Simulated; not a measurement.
# CdH8N2Si2: single points with varied inputs

How do the results and run time of CdH8N2Si2 respond when the settings are drawn wide?

Program: an electronic-structure code, Gaussian basis. Level of theory: the settings change from run to run. These are calculated values, not measurements.

## Step 1: The relaxed structure

The structure was relaxed beforehand with PBE0-D4 in a triple-zeta def2 set. Cd takes a core potential in def2 sets; no spin-orbit term is included.

SMILES `[NH2][Cd][N]([SiH3])[SiH3]`, 13 atoms, charge 0, spin multiplicity 1.

Atoms are counted from 1 here; the program's logs count them from 0.

Bond lengths: N1–Cd2 2.001 Å, N1–H6 1.014 Å, N1–H7 1.013 Å, Cd2–N3 2.021 Å, N3–Si4 1.718 Å, N3–Si5 1.717 Å, Si4–H8 1.492 Å, Si4–H9 1.492 Å, Si4–H10 1.492 Å, Si5–H11 1.492 Å, Si5–H12 1.492 Å, Si5–H13 1.493 Å. Angles: Cd2–N1–H6 112.1°, Cd2–N1–H7 112.1°, H6–N1–H7 106.4°, N1–Cd2–N3 175.4°, Cd2–N3–Si4 118.2°, Cd2–N3–Si5 118.1°, Si4–N3–Si5 123.8°, N3–Si4–H8 108.9°, N3–Si4–H9 112.3°, N3–Si4–H10 112.5°, H8–Si4–H9 108.0°, H8–Si4–H10 107.9°, H9–Si4–H10 107.0°, N3–Si5–H11 112.6°, N3–Si5–H12 112.3°, N3–Si5–H13 108.9°, H11–Si5–H12 107.0°, H11–Si5–H13 107.8° and more.

## Step 2: wB97X-V/def2-TZVPD

This run has charge +1, multiplicity 2, atoms shaken by 0.03 Å, the search for lower states set to off.

Input file in.yaml:

```yaml
crystal:
  periodic: [false, false, false]
  atoms:
    - {symbol: N, position_ang: [-3.067673, 1.217484, 0.966551]}
    - {symbol: Cd, position_ang: [-1.314433, 0.574548, 0.411340]}
    - {symbol: N, position_ang: [0.486117, -0.264920, -0.136270]}
    - {symbol: Si, position_ang: [0.497807, -1.841787, -0.659857]}
    - {symbol: Si, position_ang: [1.857399, 0.751600, -0.132438]}
    - {symbol: H, position_ang: [-3.485841, 2.004575, 0.387825]}
    - {symbol: H, position_ang: [-3.136929, 1.488467, 1.920989]}
    - {symbol: H, position_ang: [-0.945533, -2.424043, -0.515095]}
    - {symbol: H, position_ang: [0.998695, -2.061680, -2.063415]}
    - {symbol: H, position_ang: [1.329837, -2.705096, 0.237248]}
    - {symbol: H, position_ang: [2.846528, 0.320884, 0.902922]}
    - {symbol: H, position_ang: [2.513971, 0.849131, -1.439429]}
    - {symbol: H, position_ang: [1.477941, 2.100268, 0.248209]}
basis:
  gaussian: {orbitals: def2-TZVPD}
total_charge: 1
magnetization: {spin_polarized: true, initial_magnetization: 1}
hamiltonian: {xc: {name: wB97X-V}}
scf: {lower_state_search: off}
output: {forces: true}
```

Run with:

```sh
dft run in.yaml --threads 4 --pin off --events-out ev --progress --plain --max-ram 11315MiB
```

What it wrote, cut to the lines that bear on the results:

```text
Functional definition: wB97X-V
  name "wB97X-V"
  cite "Mardirossian & Head-Gordon, Phys. Chem. Chem. Phys. 16, 9904 (2014) doi:10.1039/C3CP54374A"
  cite "Becke, J. Chem. Phys. 107, 8554 (1997) doi:10.1063/1.475007"
  cite "Vydrov & Van Voorhis, J. Chem. Phys. 133, 244103 (2010) doi:10.1063/1.3521275"
[...]
      + integral(e_c_pw_opposite_spin*poly(b97_u_opposite, cos0, cos1)) + vv10(b, c)
[...]
1719 factors; their error is unknown
586 factors; integrals over basis functions are off by at most 4.4e-6 eV
[...]
mean field -23420.02246526 eV, -860.6699509371 hartree, gradient 2.9e-6 eV, S^2 0.758319; 0 other end points of the search recorded, 0 dependent functions left out
[...]
reference -23420.02246230 eV, -860.6699508282 hartree; 35, 34 occupied and 237, 238 virtual orbitals, 1719 factors
Total energy: -23420.02246230 eV, -860.6699508282 hartree
Atom 0 at    -3.067673     1.217484     0.966551 Å, force    -1.153551     1.244865    -1.777242 eV/Å
Atom 1 at    -1.314433     0.574548     0.411340 Å, force    -0.508563     0.302621     0.297913 eV/Å
Atom 2 at     0.486117    -0.264920    -0.136270 Å, force    -0.262032     1.374373     0.374481 eV/Å
Atom 3 at     0.497807    -1.841787    -0.659857 Å, force    -1.587775    -4.850261    -1.075313 eV/Å
Atom 4 at     1.857399     0.751600    -0.132438 Å, force     2.368249     1.823610     0.491280 eV/Å
Atom 5 at    -3.485841     2.004575     0.387825 Å, force     0.802491    -1.401537     0.970744 eV/Å
Atom 6 at    -3.136929     1.488467     1.920989 Å, force    -0.036413     0.249038     0.898923 eV/Å
Atom 7 at    -0.945533    -2.424043    -0.515095 Å, force     1.079903     0.676780    -0.224588 eV/Å
Atom 8 at     0.998695    -2.061680    -2.063415 Å, force    -0.025659     0.518950     0.338489 eV/Å
Atom 9 at     1.329837    -2.705096     0.237248 Å, force     0.170370     0.457468     0.089017 eV/Å
Atom 10 at     2.846528     0.320884     0.902922 Å, force    -0.290725    -0.415499    -0.122087 eV/Å
Atom 11 at     2.513971     0.849131    -1.439429 Å, force    -0.062345    -0.423941    -0.407241 eV/Å
Atom 12 at     1.477941     2.100268     0.248209 Å, force    -0.493951     0.443532     0.145625 eV/Å
Dipole moment:     0.764076    -0.122505    -0.217251 e Å
Checks for a lower state left out: stability, starts, cluster_reference, orbital_swaps, neighbouring_geometries, increment
```

Wall time 25 s (4 threads of Arm Neoverse V2, shared host); peak memory 1.3 GiB.

Largest force 5.216 eV/Å, ⟨S²⟩ 0.758.

## Step 3: HF/def2-SVP

Set apart from the defaults: charge +1, multiplicity 2, restricted open-shell orbitals.

Input file in.yaml:

```yaml
crystal:
  periodic: [false, false, false]
  atoms:
    - {symbol: N, position_ang: [-3.131173, 1.205200, 0.935649]}
    - {symbol: Cd, position_ang: [-1.312825, 0.558294, 0.408084]}
    - {symbol: N, position_ang: [0.456137, -0.238790, -0.158754]}
    - {symbol: Si, position_ang: [0.484604, -1.886137, -0.645459]}
    - {symbol: Si, position_ang: [1.846208, 0.768140, -0.116963]}
    - {symbol: H, position_ang: [-3.439572, 1.984413, 0.365645]}
    - {symbol: H, position_ang: [-3.158749, 1.524458, 1.897154]}
    - {symbol: H, position_ang: [-0.901644, -2.434162, -0.577182]}
    - {symbol: H, position_ang: [0.980021, -2.055015, -2.042372]}
    - {symbol: H, position_ang: [1.353158, -2.724992, 0.230730]}
    - {symbol: H, position_ang: [2.879216, 0.279909, 0.842337]}
    - {symbol: H, position_ang: [2.505816, 0.879673, -1.450239]}
    - {symbol: H, position_ang: [1.438791, 2.139021, 0.311379]}
basis:
  gaussian: {orbitals: def2-SVP}
total_charge: 1
magnetization: {spin_polarized: false, initial_magnetization: 1}
hamiltonian: {xc: {name: HF}}
output: {forces: true}
```

The command is unchanged.

What it wrote, cut to the lines that bear on the results:

```text
Functional definition: HF
  name "HF"
  cite "Fock, Z. Phys. 61, 126 (1930) doi:10.1007/BF01340294"
  parent pbe
[...]
1354 factors; integrals over basis functions are off by at most 1.1e-3 eV
[...]
mean field -23339.74631042 eV, -857.7198566596 hartree, gradient 7.8e-5 eV, S^2 0.750000; 1 other end points of the search recorded, 0 dependent functions left out
[...]
reference -23339.74631042 eV, -857.7198566596 hartree; 35, 34 occupied and 100, 101 virtual orbitals, 1354 factors
Total energy: -23339.74631042 eV, -857.7198566596 hartree
Atom 0 at    -3.131173     1.205200     0.935649 Å, force    -0.691756     2.305963     0.818921 eV/Å
Atom 1 at    -1.312825     0.558294     0.408084 Å, force     2.776930    -1.962214    -1.100635 eV/Å
Atom 2 at     0.456137    -0.238790    -0.158754 Å, force    -1.009436     0.641773     0.380707 eV/Å
Atom 3 at     0.484604    -1.886137    -0.645459 Å, force     0.391281    -1.362520    -0.472373 eV/Å
Atom 4 at     1.846208     0.768140    -0.116963 Å, force     1.411712     0.495707    -0.114158 eV/Å
Atom 5 at    -3.439572     1.984413     0.365645 Å, force    -1.016175    -0.226494    -0.096250 eV/Å
Atom 6 at    -3.158749     1.524458     1.897154 Å, force    -0.946634    -0.341278     0.285449 eV/Å
Atom 7 at    -0.901644    -2.434162    -0.577182 Å, force    -0.029844     0.163305     0.055139 eV/Å
Atom 8 at     0.980021    -2.055015    -2.042372 Å, force    -0.124190     0.121661     0.187596 eV/Å
Atom 9 at     1.353158    -2.724992     0.230730 Å, force    -0.161390     0.192473    -0.044618 eV/Å
Atom 10 at     2.879216     0.279909     0.842337 Å, force    -0.235687     0.048382    -0.075516 eV/Å
Atom 11 at     2.505816     0.879673    -1.450239 Å, force    -0.194280    -0.010513     0.160749 eV/Å
Atom 12 at     1.438791     2.139021     0.311379 Å, force    -0.170532    -0.066242     0.014988 eV/Å
Dipole moment:    -2.043060     1.146697     0.718679 e Å
```

Wall time 3.7 s (4 threads of Arm Neoverse V2, shared host).

Largest force 3.574 eV/Å.

## Step 4: RPBE/def2-mTZVPP

Options: D4 dispersion.

Changes to in.yaml since step 3:

```diff
@@ -17,6 +17,4 @@
 basis:
-  gaussian: {orbitals: def2-SVP}
-total_charge: 1
-magnetization: {spin_polarized: false, initial_magnetization: 1}
-hamiltonian: {xc: {name: HF}}
+  gaussian: {orbitals: def2-mTZVPP}
+hamiltonian: {xc: {name: RPBE}, dispersion: d4}
 output: {forces: true}
```

Launched as before.

What it wrote, cut to the lines that bear on the results:

```text
Functional definition: RPBE
  name "RPBE"
  cite "Hammer, Hansen & Nørskov, Phys. Rev. B 59, 7413 (1999) doi:10.1103/PhysRevB.59.7413"
  cite "Perdew, Burke & Ernzerhof, Phys. Rev. Lett. 77, 3865 (1996) doi:10.1103/PhysRevLett.77.3865"
[...]
1629 factors; their error is unknown
[...]
mean field -23433.05600775 eV, -861.1489247891 hartree, gradient 3.2e-5 eV, S^2 0.000000; 0 other end points of the search recorded, 0 dependent functions left out
[...]
reference -23433.05606382 eV, -861.1489268495 hartree; 35, 35 occupied and 140, 140 virtual orbitals, 1629 factors
Total energy: -23434.18224732 eV, -861.1903133298 hartree
Atom 0 at    -3.131173     1.205200     0.935649 Å, force    -0.542244    -0.413948    -0.025183 eV/Å
Atom 1 at    -1.312825     0.558294     0.408084 Å, force     0.189132     0.043346    -0.020372 eV/Å
[...]
Atom 3 at     0.484604    -1.886137    -0.645459 Å, force    -0.005229    -0.448698    -0.129153 eV/Å
Atom 4 at     1.846208     0.768140    -0.116963 Å, force     0.371201     0.303734     0.023039 eV/Å
Atom 5 at    -3.439572     1.984413     0.365645 Å, force    -0.086956     0.381759    -0.226169 eV/Å
Atom 6 at    -3.158749     1.524458     1.897154 Å, force     0.029775     0.191418     0.408696 eV/Å
Atom 7 at    -0.901644    -2.434162    -0.577182 Å, force    -0.151012    -0.059825     0.007421 eV/Å
Atom 8 at     0.980021    -2.055015    -2.042372 Å, force     0.061305    -0.019839    -0.163564 eV/Å
Atom 9 at     1.353158    -2.724992     0.230730 Å, force     0.105503    -0.099166     0.101437 eV/Å
Atom 10 at     2.879216     0.279909     0.842337 Å, force     0.122875    -0.063919     0.109867 eV/Å
Atom 11 at     2.505816     0.879673    -1.450239 Å, force     0.077771     0.005861    -0.158413 eV/Å
Atom 12 at     1.438791     2.139021     0.311379 Å, force    -0.042109     0.142718     0.044624 eV/Å
Dipole moment:    -0.219280     0.305679     0.131216 e Å
```

Run time: 2 s. Hardware: 4 threads of Arm Neoverse V2, shared host.

Largest force 0.683 eV/Å, dipole 1.91 D.

## Step 5: LC-wPBE/STO-3G

Set apart from the defaults: multiplicity 3, restricted open-shell orbitals, a point charge of 0.50 e beside it, high accuracy, the search for lower states set to off.

Changes to in.yaml since step 4:

```diff
@@ -17,4 +17,6 @@
 basis:
-  gaussian: {orbitals: def2-mTZVPP}
-hamiltonian: {xc: {name: RPBE}, dispersion: d4}
-output: {forces: true}
+  gaussian: {orbitals: STO-3G, point_charges: [{charge: 0.50, position_ang: [5.640, -0.959, -0.907]}]}
+magnetization: {spin_polarized: false, initial_magnetization: 2}
+hamiltonian: {xc: {name: LC-wPBE}}
+accuracy: high
+scf: {lower_state_search: off}
```

Launched as before.

What it wrote, cut to the lines that bear on the results:

```text
Functional definition: LC-wPBE
  name "LC-wPBE"
  cite "Vydrov & Scuseria, J. Chem. Phys. 125, 234109 (2006) doi:10.1063/1.2409292"
  cite "Heyd & Scuseria, J. Chem. Phys. 120, 7274 (2004) doi:10.1063/1.1668634"
  cite "Ernzerhof & Perdew, J. Chem. Phys. 109, 3313 (1998) doi:10.1063/1.476928"
  cite "Perdew, Burke & Ernzerhof, Phys. Rev. Lett. 77, 3865 (1996) doi:10.1103/PhysRevLett.77.3865"
  parent pbe
[...]
1320 factors; integrals over basis functions are off by at most 2.2e-8 eV
441 factors; integrals over basis functions are off by at most 8.4e-9 eV
[...]
mean field -165924.52794994 eV, -6097.6139344757 hartree, gradient 1.5e-8 eV, S^2 2.000000; 0 other end points of the search recorded, 0 dependent functions left out
reference -165924.52794994 eV, -6097.6139344757 hartree; 50, 48 occupied and 13, 15 virtual orbitals, 1320 factors
Total energy: -165924.52794994 eV, -6097.6139344757 hartree
Checks for a lower state left out: stability, starts, cluster_reference, orbital_swaps, neighbouring_geometries, increment
```

Run time: 20 s. Hardware: 4 threads of Arm Neoverse V2, shared host.

## Step 6: B2PLYP/ANO-RCC-VTZP

Changes to in.yaml since step 5:

```diff
@@ -17,6 +17,4 @@
 basis:
-  gaussian: {orbitals: STO-3G, point_charges: [{charge: 0.50, position_ang: [5.640, -0.959, -0.907]}]}
-magnetization: {spin_polarized: false, initial_magnetization: 2}
-hamiltonian: {xc: {name: LC-wPBE}}
-accuracy: high
-scf: {lower_state_search: off}
+  gaussian: {orbitals: ANO-RCC-VTZP}
+hamiltonian: {xc: {name: B2PLYP}}
+output: {forces: true}
```

Launched as before.

What it wrote, cut to the lines that bear on the results:

```text
Functional definition: B2PLYP
  name "B2PLYP"
  cite "Grimme, J. Chem. Phys. 124, 034108 (2006) doi:10.1063/1.2148954"
  cite "Becke, Phys. Rev. A 38, 3098 (1988) doi:10.1103/PhysRevA.38.3098"
  cite "Lee, Yang & Parr, Phys. Rev. B 37, 785 (1988) doi:10.1103/PhysRevB.37.785"
[...]
1984 factors; integrals over basis functions are off by at most 9.2e-4 eV
[...]
mean field -171087.61316002 eV, -6287.3538162813 hartree, gradient 4.2e-6 eV, S^2 0.000000; 0 other end points of the search recorded, 0 dependent functions left out
26 core orbitals not correlated, not the lowest: weight in the atoms' cores, before any rotation towards them, 1.000 or more for the frozen orbitals, at most 0.000 for the correlated occupied ones
reference -171087.61338031 eV, -6287.3538243769 hartree; 23, 23 occupied and 259, 259 virtual orbitals, 1984 factors
[...]
Atom 3 at     0.484604    -1.886137    -0.645459 Å, force    -0.031177    -0.431322    -0.121750 eV/Å
Atom 4 at     1.846208     0.768140    -0.116963 Å, force     0.341576     0.302600     0.025410 eV/Å
Atom 5 at    -3.439572     1.984413     0.365645 Å, force    -0.006296     0.005306     0.012344 eV/Å
Atom 6 at    -3.158749     1.524458     1.897154 Å, force    -0.009474     0.010758    -0.004722 eV/Å
Atom 7 at    -0.901644    -2.434162    -0.577182 Å, force     0.142223     0.055500    -0.007032 eV/Å
Atom 8 at     0.980021    -2.055015    -2.042372 Å, force    -0.046807     0.019190     0.139692 eV/Å
Atom 9 at     1.353158    -2.724992     0.230730 Å, force    -0.083282     0.085556    -0.086606 eV/Å
Atom 10 at     2.879216     0.279909     0.842337 Å, force    -0.102526     0.042647    -0.096371 eV/Å
Atom 11 at     2.505816     0.879673    -1.450239 Å, force    -0.066023    -0.016376     0.130581 eV/Å
Atom 12 at     1.438791     2.139021     0.311379 Å, force     0.044189    -0.142636    -0.044589 eV/Å
Dipole moment:    -0.195904     0.308354     0.127840 e Å
```

Run time: 75 s. Hardware: 4 threads of Arm Neoverse V2, shared host; peak memory 2 GiB.

Largest force 0.457 eV/Å, dipole 1.86 D.

(Part 1 of 2 ends here.)
